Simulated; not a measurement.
# SrCo2P2: the structure under pressure, part 3 of 3

Aim: for SrCo2P2, follow the structure under pressure.

DFT r2SCAN, scalar-relativistic, plane waves, PAW. The steps go on from the part before.

## (4) Relaxing cell and atoms: 40 GPa

It takes the final geometry of step 3.

Contents of input.yaml:

```yaml
crystal:
  lattice:
    - [-1.8726001703, 1.8726001703, 4.5417402296]
    - [1.8726001703, -1.8726001703, 4.5417402296]
    - [1.8726001703, 1.8726001703, -4.5417402296]
  atoms:
    - { symbol: Sr, position: [0.0, 0.0, 0.0] }
    - { symbol: Co, position: [0.75, 0.25, 0.5], spin: 0.8 }
    - { symbol: Co, position: [0.25, 0.75, 0.5], spin: 0.8 }
    - { symbol: P, position: [0.3692791778, 0.3692791778, 0.0] }
    - { symbol: P, position: [0.6307208222, 0.6307208222, 0.0] }
magnetization:
  spin_polarized: true
scf:
  occupations: { method: gaussian, width: 0.05 }
output:
  forces: true
  stress: true
  populations: true
hamiltonian:
  xc: r2scan
relax:
  f_tol: 0.01
  cell: { stress_tol: 0.05, p_target: 40 }
kpoints:
  mp_grid: { grid: [12, 12, 12] }
```

The run is started by

```
> dft run input.yaml --threads 8 --pin off --max-ram 16384MiB --backend cpu --events-out ev --progress --plain --runs-dir out
```

Standard output:

```text
Warning: RAYON_NUM_THREADS=8 ignored (pool sized by the plan → 8); use --threads N
Engine: dft, aarch64-unknown-linux-gnu
Pseudopotentials: kind: paw
Pseudopotential: Sr, paw, valence charge 10, recommended cutoff 500 eV (meta_gga), Sr.paw
Pseudopotential: Co, paw, valence charge 17, recommended cutoff 500 eV (meta_gga), Co.paw
Pseudopotential: P, paw, valence charge 5, recommended cutoff 500 eV (meta_gga), P.paw
Functional definition: r2SCAN
  parameter k0 = 0.174
  parameter k1 = 0.065
  parameter a1 = 4.9479
  exchange = r2scan_x(k0 = k0, k1 = k1, a1 = a1)
  correlation = r2scan_c
Crystal: 5 atoms, lattice volume = 63.705 Å³
Basis set: ecut = 500 eV, 1653 PW (Γ), exchange–correlation on 160×160×160 points (64 copies of the dense FFT grid, shifted against one another)
Bands: 34, of which v1, the nominal top of the filled ones, is band 27 counted from 1 (26 counted from 0)
Symmetry: 16 space group operations
Space group: I4/mmm (ITA 139), of the structure as read, at distance tolerance 4.0e-5 Å
Magnetic group: BNS 139.531 (UNI 1191), of the structure as read, at distance tolerance 4.0e-5 Å
k-points: 163 of 1728
Non-local potential: Sr, projectors of the file, l = 0: 3, l = 1: 2, l = 2: 2
Non-local potential: Co, projectors of the file, l = 0: 3, l = 1: 2, l = 2: 3, l = 3: 1
Non-local potential: P, projectors of the file, l = 0: 2, l = 1: 2, l = 2: 2
PAW form: soft (Blöchl's): semilocal exchange-correlation on the pseudo side does not see the compensation charge
PAW frozen core: Sr, regenerated for the run's functional (the file was generated under x = pbe(κ = 0.804, μ = 0.2195149727645171), c = pbe(β = 0.06672455060314922))
PAW frozen core: Co, regenerated for the run's functional (the file was generated under x = pbe(κ = 0.804, μ = 0.2195149727645171), c = pbe(β = 0.06672455060314922))
PAW frozen core: P, regenerated for the run's functional (the file was generated under x = pbe(κ = 0.804, μ = 0.2195149727645171), c = pbe(β = 0.06672455060314922))
PAW one-centre angular grid: Sr, 302 points (default); XC on 160 Gauss nodes
PAW one-centre angular grid: Co, 590 points (default); XC on 160 Gauss nodes
PAW one-centre angular grid: P, 302 points (default); XC on 160 Gauss nodes
Initial density: superposition of atomic densities (chi_scale 0.1, normalization cell, long waves kept (reshape's long-wave potential 0.00 eV rms))
Starting moments: Σ|m| = 1.6 μB on 2 of 5 sites
Initial wavefunctions: pseudopotential atomic-orbital guess
Functional: x = r2scan, c = r2scan; τ floored in thin density (d = 2e-4 eV/Å³)
SCF iter   1: F=—  HF=-15341.363243 eV  |F-HF|=—  |Δ(HF+E_count)|=         —  Δρ=1.13e-1 (↑1.13e-1 ↓1.04e-1)  dr2=2.17e1  dr2_τ=1.07e-1  dr2_m=3.38e-2  M=1.158 μB ∫|m|=1.474 μB  β_m=1.00  ethr=3.10e-3  ⟨swp⟩=7.6  Hψ=56175  notcnv=0  defer=9
Mixer restart at iter 1: flushing history
preconditioner: auto → Kerker (q_TF=auto, 2.654 Å⁻¹)  [metal: Δε(μ)=0.003 eV  Ē_g=10.507 eV  σ=0.050 eV  W_gap=0.03  n_scr=14 (ndim 8)  ℏωp=27.9 eV  f_vac=0.000  D(μ)=5.09/eV (n_scr^D=52)]
spin=Collinear: Kerker preconditioning applied to the charge; magnetization (m = ρ↑ − ρ↓) channel mixes plain (no charge-response kernel on spin).
SCF iter   2: F=—  HF=-15334.655109 eV  |F-HF|=—  |Δ(HF+E_count)|=    6.71e0  Δρ=2.28e-2 (↑1.90e-2 ↓2.28e-2)  dr2=6.62e-1  dr2_τ=9.40e-2  dr2_m=8.96e-2  M=1.361 μB ∫|m|=1.663 μB  β_m=1.00  ethr=3.10e-3  ⟨swp⟩=3.1  Hψ=25822  notcnv=0  defer=625  κ⁻¹=1.0e0(r=1)
SCF iter   3: F=—  HF=-15336.039483 eV  |F-HF|=—  |Δ(HF+E_count)|=    1.38e0  Δρ=1.70e-2 (↑1.66e-2 ↓1.70e-2)  dr2=4.00e-1  dr2_τ=5.42e-3  dr2_m=2.15e-3  M=1.390 μB ∫|m|=1.679 μB  β_m=1.00  ethr=1.23e-3  ⟨swp⟩=2.1  Hψ=17956  notcnv=0  defer=687  κ⁻¹=1.7e-2(r=2)
SCF iter   4: F=—  HF=-15337.416959 eV  |F-HF|=—  |Δ(HF+E_count)|=    1.38e0  Δρ=1.49e-2 (↑1.49e-2 ↓1.46e-2)  dr2=3.83e-1  dr2_τ=2.23e-3  dr2_m=1.01e-3  M=1.397 μB ∫|m|=1.674 μB  β_m=1.00  ethr=7.41e-4  ⟨swp⟩=2.1  Hψ=16384  notcnv=0  defer=687  κ⁻¹=1.6e-3(r=3)
SCF iter   5: F=—  HF=-15338.952016 eV  |F-HF|=—  |Δ(HF+E_count)|=    1.54e0  Δρ=1.06e-2 (↑1.06e-2 ↓9.05e-3)  dr2=3.08e-1  dr2_τ=5.34e-4  dr2_m=1.24e-3  M=1.418 μB ∫|m|=1.672 μB  β_m=1.00  ethr=7.10e-4  ⟨swp⟩=2.8  Hψ=22754  notcnv=0  defer=689  κ⁻¹=4.5e-5(r=4)
SCF iter   6: F=—  HF=-15339.366981 eV  |F-HF|=—  |Δ(HF+E_count)|=   4.15e-1  Δρ=5.28e-3 (↑5.28e-3 ↓3.55e-3)  dr2=2.67e-2  dr2_τ=4.07e-4  dr2_m=1.76e-3  M=1.428 μB ∫|m|=1.670 μB  β_m=1.00  ethr=5.71e-4  ⟨swp⟩=3.0  Hψ=20128  notcnv=0  defer=703  κ⁻¹=8.4e-6(r=5)
SCF iter   7: F=—  HF=-15339.381049 eV  |F-HF|=—  |Δ(HF+E_count)|=         —  Δρ=6.79e-3 (↑6.79e-3 ↓4.69e-3)  dr2=5.31e-2  dr2_τ=2.61e-4  dr2_m=7.82e-4  M=1.393 μB ∫|m|=1.653 μB  β_m=1.00  ethr=4.94e-5  ⟨swp⟩=2.4  Hψ=18976  notcnv=0  defer=706
Mixer restart at iter 7: flushing history
SCF iter   8: F=—  HF=-15339.373930 eV  |F-HF|=—  |Δ(HF+E_count)|=   7.12e-3  Δρ=4.37e-3 (↑4.37e-3 ↓3.89e-3)  dr2=2.92e-2  dr2_τ=4.84e-4  dr2_m=4.66e-5  M=1.381 μB ∫|m|=1.647 μB  β_m=1.00  ethr=4.94e-5  ⟨swp⟩=1.0  Hψ=11084  notcnv=0  defer=706  κ⁻¹=1.0e0(r=1)
SCF iter   9: F=—  HF=-15339.359874 eV  |F-HF|=—  |Δ(HF+E_count)|=   1.41e-2  Δρ=1.02e-3 (↑1.02e-3 ↓8.08e-4)  dr2=6.79e-4  dr2_τ=1.99e-5  dr2_m=2.74e-5  M=1.365 μB ∫|m|=1.635 μB  β_m=1.00  ethr=4.94e-5  ⟨swp⟩=2.0  Hψ=15635  notcnv=0  defer=706  κ⁻¹=1.8e-2(r=2)
SCF iter  10: F=—  HF=-15339.361197 eV  |F-HF|=—  |Δ(HF+E_count)|=   1.32e-3  Δρ=7.44e-4 (↑7.38e-4 ↓7.44e-4)  dr2=6.73e-4  dr2_τ=1.32e-5  dr2_m=9.98e-7  M=1.368 μB ∫|m|=1.635 μB  β_m=1.00  ethr=1.26e-6  ⟨swp⟩=2.0  Hψ=20282  notcnv=0  defer=706  κ⁻¹=1.5e-3(r=3)
SCF iter  11: F=—  HF=-15339.362278 eV  |F-HF|=—  |Δ(HF+E_count)|=   1.08e-3  Δρ=4.80e-4 (↑4.06e-4 ↓4.80e-4)  dr2=4.66e-4  dr2_τ=3.58e-6  dr2_m=3.02e-6  M=1.369 μB ∫|m|=1.635 μB  β_m=1.00  ethr=1.25e-6  ⟨swp⟩=2.0  Hψ=20344  notcnv=0  defer=706  κ⁻¹=1.9e-4(r=4)
SCF iter  12: F=—  HF=-15339.362856 eV  |F-HF|=—  |Δ(HF+E_count)|=   5.77e-4  Δρ=3.19e-4 (↑3.19e-4 ↓1.88e-4)  dr2=2.40e-4  dr2_τ=4.16e-6  dr2_m=7.14e-6  M=1.365 μB ∫|m|=1.631 μB  β_m=1.00  ethr=8.63e-7  ⟨swp⟩=2.0  Hψ=15415  notcnv=0  defer=706  κ⁻¹=7.6e-5(r=5)
SCF iter  13: F=—  HF=-15339.362871 eV  |F-HF|=—  |Δ(HF+E_count)|=   1.47e-5  Δρ=1.29e-4 (↑1.02e-4 ↓1.29e-4)  dr2=3.24e-5  dr2_τ=5.80e-7  dr2_m=4.26e-7  M=1.364 μB ∫|m|=1.629 μB  β_m=1.00  ethr=4.45e-7  ⟨swp⟩=2.0  Hψ=17504  notcnv=0  defer=706  κ⁻¹=7.5e-5(r=6)
SCF iter  14: F=—  HF=-15339.362884 eV  |F-HF|=—  |Δ(HF+E_count)|=   1.34e-5  Δρ=4.57e-5 (↑4.57e-5 ↓4.39e-5)  dr2=3.59e-6  dr2_τ=7.59e-8  dr2_m=1.49e-7  M=1.364 μB ∫|m|=1.629 μB  β_m=1.00  ethr=5.99e-8  ⟨swp⟩=2.0  Hψ=19890  notcnv=0  defer=706  κ⁻¹=1.1e-5(r=7)
SCF iter  15: F=—  HF=-15339.362896 eV  |F-HF|=—  |Δ(HF+E_count)|=   1.22e-5  Δρ=3.27e-5 (↑3.27e-5 ↓3.00e-5)  dr2=2.37e-6  dr2_τ=1.43e-8  dr2_m=6.72e-8  M=1.365 μB ∫|m|=1.629 μB  β_m=1.00  ethr=6.65e-9  ⟨swp⟩=2.0  Hψ=17079  notcnv=0  defer=706  κ⁻¹=2.7e-6(r=8)
SCF iter  16: F=—  HF=-15339.362901 eV  |F-HF|=—  |Δ(HF+E_count)|=   4.31e-6  Δρ=5.11e-5 (↑4.98e-5 ↓5.11e-5)  dr2=4.19e-6  dr2_τ=1.90e-8  dr2_m=1.47e-8  M=1.365 μB ∫|m|=1.629 μB  β_m=1.00  ethr=4.39e-9  ⟨swp⟩=2.0  Hψ=19929  notcnv=0  defer=706  κ⁻¹=1.3e-6(r=8)
SCF iter  17: F=—  HF=-15339.362900 eV  |F-HF|=—  |Δ(HF+E_count)|=   6.56e-7  Δρ=1.09e-5 (↑1.09e-5 ↓8.40e-6)  dr2=1.32e-7  dr2_τ=2.58e-9  dr2_m=5.35e-9  M=1.364 μB ∫|m|=1.629 μB  β_m=1.00  ethr=4.39e-9  ⟨swp⟩=2.0  Hψ=17481  notcnv=0  defer=706  κ⁻¹=2.0e-4(r=8)
SCF iter  18: F=—  HF=-15339.362900 eV  |F-HF|=—  |Δ(HF+E_count)|=   8.20e-8  Δρ=6.30e-6 (↑5.50e-6 ↓6.30e-6)  dr2=2.34e-8  dr2_τ=1.72e-9  dr2_m=8.86e-10  M=1.364 μB ∫|m|=1.629 μB  β_m=1.00  ethr=1.85e-10  ⟨swp⟩=2.5  Hψ=38344  notcnv=0  κ⁻¹=3.0e-5(r=8)
SCF iter  19: F=-15339.362900 eV  HF=-15339.362900 eV  |F-HF|=1.60e-9  |Δ(HF+E_count)|=   1.14e-7  Δρ=3.02e-6 (↑3.02e-6 ↓1.95e-6)  dr2=1.01e-8  dr2_τ=2.34e-10  dr2_m=7.51e-10  M=1.364 μB ∫|m|=1.629 μB  ethr=4.33e-11  ⟨swp⟩=4.0  Hψ=34414  notcnv=0
SCF 1 converged in 19 iterations: F = -15339.362900 eV  dr2 = 1.01e-8
relax step   1: F+E_penalty+E_count = -15339.36289994 eV  Δ(F+E_penalty+E_count) = +0.000e0 eV  max|allowed force component| = 2.487e-4 eV/Å  Δτ_max = 0.0000 Å  P = +30.003 GPa  Ω = 63.705 Å³  (19 SCF iters, dr2 threshold 1.00e-7 eV, accepted)
[... 24 lines left out ...]
relax step   2: F+E_penalty+E_count = -15338.77863542 eV  Δ(F+E_penalty+E_count) = +5.843e-1 eV  max|allowed force component| = 8.950e-2 eV/Å  Δτ_max = 0.0167 Å  P = +41.051 GPa  Ω = 61.039 Å³  energy of the carried Pulay correction = +1.346e-3 eV  (14 SCF iters, dr2 threshold 5.00e-7 eV, accepted)
[... 15 lines left out ...]
relax step   3: F+E_penalty+E_count = -15338.82712062 eV  Δ(F+E_penalty+E_count) = -4.849e-2 eV  max|allowed force component| = 7.320e-2 eV/Å  Δτ_max = 0.0004 Å  P = +40.090 GPa  Ω = 61.229 Å³  energy of the carried Pulay correction = +1.248e-3 eV  (10 SCF iters, dr2 threshold 5.00e-7 eV, accepted)
[... 13 lines left out ...]
relax step   4: F+E_penalty+E_count = -15338.82585953 eV  Δ(F+E_penalty+E_count) = +1.261e-3 eV  max|allowed force component| = 4.554e-4 eV/Å  Δτ_max = 0.0031 Å  P = +39.977 GPa  Ω = 61.223 Å³  energy of the carried Pulay correction = +1.251e-3 eV  (8 SCF iters, dr2 threshold 3.35e-7 eV, accepted)
[... 12 lines left out ...]
relax step   5: F+E_penalty+E_count = -15338.82354551 eV  Δ(F+E_penalty+E_count) = +2.314e-3 eV  max|allowed force component| = 2.701e-4 eV/Å  Δτ_max = 0.0002 Å  P = +39.988 GPa  Ω = 61.214 Å³  energy of the carried Pulay correction = +1.256e-3 eV  (7 SCF iters, dr2 threshold 1.84e-7 eV, accepted)
[... 21 lines left out ...]
relax step   6: F+E_penalty+E_count = -15338.82240146 eV  Δ(F+E_penalty+E_count) = +1.144e-3 eV  max|allowed force component| = 4.805e-4 eV/Å  Δτ_max = 0.0000 Å  P = +39.973 GPa  Ω = 61.214 Å³  stress off target by 3.42e-2 GPa  SCF on the basis re-selected at this cell (its energy is not comparable with the rows above)  (15 SCF iters)
basis re-selected at this cell: Δ(F+E_penalty+E_count) = +1.144e-3 eV, ΔP = -0.015 GPa vs the last step (what re-selecting the basis moved, of the pressure what is left beyond the Pulay correction that the steps carried, after the strain that the cell walked since its last selection, with what the two solves' SCF thresholds leave and, on support functions, any second-order correction that the steps lacked; it is no measure of the basis error at this ecutwfc). This SCF's stress stands 3.42e-2 GPa from its target on what of the cell is left free (relax.cell.stress_tol is 5.00e-2 GPa) and its largest allowed force component is 4.80e-4 eV/Å (relax.f_tol is 1.00e-2 eV/Å): within both
SCF converged after 15 iterations
Stability not checked: this state was not tested for a lower state beside it, because the mixer in use, unlike msr1, does not test its closes by its own steps (another_mixer; see scf.mixing.algorithm and scf.lower_state_search)
Magnetization: 1.2901 μB (27.6451 up, 26.3549 down)
Absolute magnetization: 1.5525 μB (∫|ρ↑−ρ↓|, with the PAW one-centre terms)
Spin contamination: 0.0448 ħ² per cell (⟨S²⟩ above its minimum at these occupations)
Per-site moments (μB) at R_I (Å): [(0.00881250135119609, 1.1791984547396388), (0.6455559230680721, 0.8850324570614717), (0.6455559230680721, 0.8850324570614717), (0.010705073314479516, 0.8850324570614723), (0.010705073314479415, 0.8850324570614717)]
Free energy (F): -15338.822401 eV
Harris-Foulkes:  -15338.822401 eV  (|F-HF|=3.64e-12)
Internal energy: -15338.819819 eV  (E = F + TS)
E sigma→0 (E₀):  -15338.821110 eV
Entropy (-TS):   -0.002582 eV (-0.516 meV/atom)
Fermi energy:    17.168197 eV
--- Per-component energies (eV) ---
  E_band       = -502.175955
  E_kinetic    = 1339.022102
  E_local      = -8147.528084  (includes V_loc(G=0)·N_el)
  E_nonlocal   = 1188.331282
  E_hartree    = 3475.136280
  E_xc         = -611.190235
  E_vxc        = -790.610896  (∫ρ·V_xc dr)
  E_paw        = -6923.102124  (= ΣΔE_a)
  E_vpaw       = -1087.425329  (= ΣTr[D̂ρ^β])
  E_aug_tail   = 0.000074  (compensation charges beyond the density's cutoff)
  E_vtau       = 45.762171  (kinetic-family band-sum trace: ∫τ·v_τ [+ j·A + Jᵃ·Aᵃ] dr)
  E_ewald      = -5658.570981
  E_core_change = -0.918133  (= ΣΔE_core)
  E_smearing   = -0.002582  (= −TS)
  E_closure    = -0.000000  (closes the sum)
  Σ components = -15338.822401   (vs F -15338.822401, Δ=0.00e0)
--- Forces (eV/Å), atoms counted from 1 ---
  atom   1  Sr     0.00000000     0.00000000     0.00000000
  atom   2  Co     0.00000000    -0.00000000     0.00000000
  atom   3  Co     0.00000000     0.00000000     0.00000000
  atom   4  P      0.00000000     0.00000000    -0.00048049
  atom   5  P      0.00000000     0.00000000     0.00048049
  max |Σ_I F_I| component: 2.12e-17 eV/Å
--- Stress (GPa, compression-positive) ---
       39.977146       0.000000       0.000000
        0.000000      39.977146       0.000000
       -0.000000      -0.000000      39.965837
  P = ⅓ Tr σ = 39.9734 GPa (399.734 kbar)
--- Band table (eV; the first three rows and the last of 326) ---
  k-point 0 ↑: bands = ["-81.9484", "-81.9289", "-43.9898", "-43.9898", "-43.8869", "-43.8869", "-43.5983", "-43.5747", "-17.9327", "0.1340", "0.4217", "0.4217", "2.1842", "6.4998", "8.7896", "12.1333", "12.1333", "12.6046", "13.1278", "13.1278", "13.8940", "15.0018", "15.1117", "15.6508", "15.7849", "15.7849", "16.0418", "17.2213", "18.4159", "18.4159", "21.9791", "22.5528", "22.7210", "23.7400"]
[... 3 lines left out ...]
--- Relaxed structure (5 steps of the walk, 5 accepted, 1 SCFs on fresh bases) ---
  F+E_penalty+E_count = -15338.82240146 eV   max|allowed force component| = 4.805e-4 eV/Å   (the final SCF, on the basis selected at the relaxed cell)
  cell:  # Å, volume = 61.2136 Å³
    - [-1.8511487284313515, 1.8511487284313515, 4.465864102268128]
    - [1.8511487284313515, -1.8511487284313515, 4.465864102268128]
    - [1.8511487284313515, 1.8511487284313515, -4.465864102268128]
  atoms:
    - { symbol: Sr, position: [-1.1935977375141318e-21, -1.1935977375141643e-21, -1.0686539575179392e-35] }
    - { symbol: Co, position: [0.75, 0.25000000000000006, 0.5] }
    - { symbol: Co, position: [0.25000000000000006, 0.75, 0.5] }
    - { symbol: P, position: [0.3714427985280305, 0.3714427985280305, 7.51262198965428e-36] }
    - { symbol: P, position: [0.6285572014719697, 0.6285572014719697, 8.616016706203731e-36] }
--- Löwdin populations: 5 sites ---
  site symbol       q [e]    m [muB]
     0     Sr      8.3938    -0.0063
     1     Co     16.7566     0.6199
     2     Co     16.7566     0.6199
     3      P      5.4608     0.0610
     4      P      5.4608     0.0610
  spilling = 0.021693 (of n_electrons = 54.000000)
```

Run time: 2 min. Hardware: 8 threads of Arm Neoverse V1, shared host; peak memory 1.2 GiB.

Step by step:

| step | energy from step 1 (eV/cell) | largest force component (eV/Å) | pressure (GPa) | volume (Å³) |
| --- | --- | --- | --- | --- |
| 1 | 0.0000 | 0.0002 | 30.00 | 63.70 |
| 2 | 0.5843 | 0.0895 | 41.05 | 61.04 |
| 3 | 0.5358 | 0.0732 | 40.09 | 61.23 |
| 4 | 0.5370 | 0.0005 | 39.98 | 61.22 |
| 5 | 0.5394 | 0.0003 | 39.99 | 61.21 |
| 6 | 0.5405 | 0.0005 | 39.97 | 61.21 |

Step 1 is the start. Step 6 repeats the geometry before it on a plane-wave basis chosen anew for that cell, so its energy need not be comparable with the rows above.

Lengths and angles in the start's conventional setting:

«Before» is this run's own start.

|  | before | after | change |
| --- | --- | --- | --- |
| a (Å) | 3.745 | 3.702 | -1.1 % |
| b (Å) | 3.745 | 3.702 | -1.1 % |
| c (Å) | 9.083 | 8.932 | -1.7 % |
| volume (Å³/atom) | 12.74 | 12.24 | -3.9 % |
| shortest distance (Å) | 2.163 | 2.146 | -0.8 % |
| space group (0.01 Å) | I4/mmm | I4/mmm | same |

The run keeps the 16 symmetry operations of the start, so it could not have lowered the symmetry.

By site:

```
atom  moment in the atom's sphere (μB)  Löwdin electrons
 Sr1                              0.01              8.39
 Co2                              0.65             16.76
 Co3                              0.65             16.76
  P4                              0.01              5.46
  P5                              0.01              5.46
```

The Löwdin counts miss 1.17 of the 54 electrons, which the atomic orbitals do not span, so they are no charges.

## (5) The runs side by side

What follows sums up all 3 parts.

| step | volume (Å³/atom) | pressure (GPa) | energy above the lowest (meV/atom) | gap on the mesh (eV) | moment (μB/cell) | largest site moment (μB) | time |
| --- | --- | --- | --- | --- | --- | --- | --- |
| 2 | 13.41 | 20.0 | 0.0 | 0.00 | 1.46 | 0.73 | 2.8 min |
| 3 | 12.74 | 30.0 | 103.7 | 0.00 | 1.36 | 0.69 | 3 min |
| 4 | 12.24 | 40.0 | 211.7 | 0.00 | 1.29 | 0.65 | 2 min |

**Reading.** From 20 to 40 GPa the volume falls by 8.7 %; both ends are metals on the mesh. The space group stays I4/mmm, which the runs' symmetry holds. The magnetic state reached may not be the lowest one. The small moment in this metal comes from r2SCAN alone, which enlarges such moments; no other functional was run here.
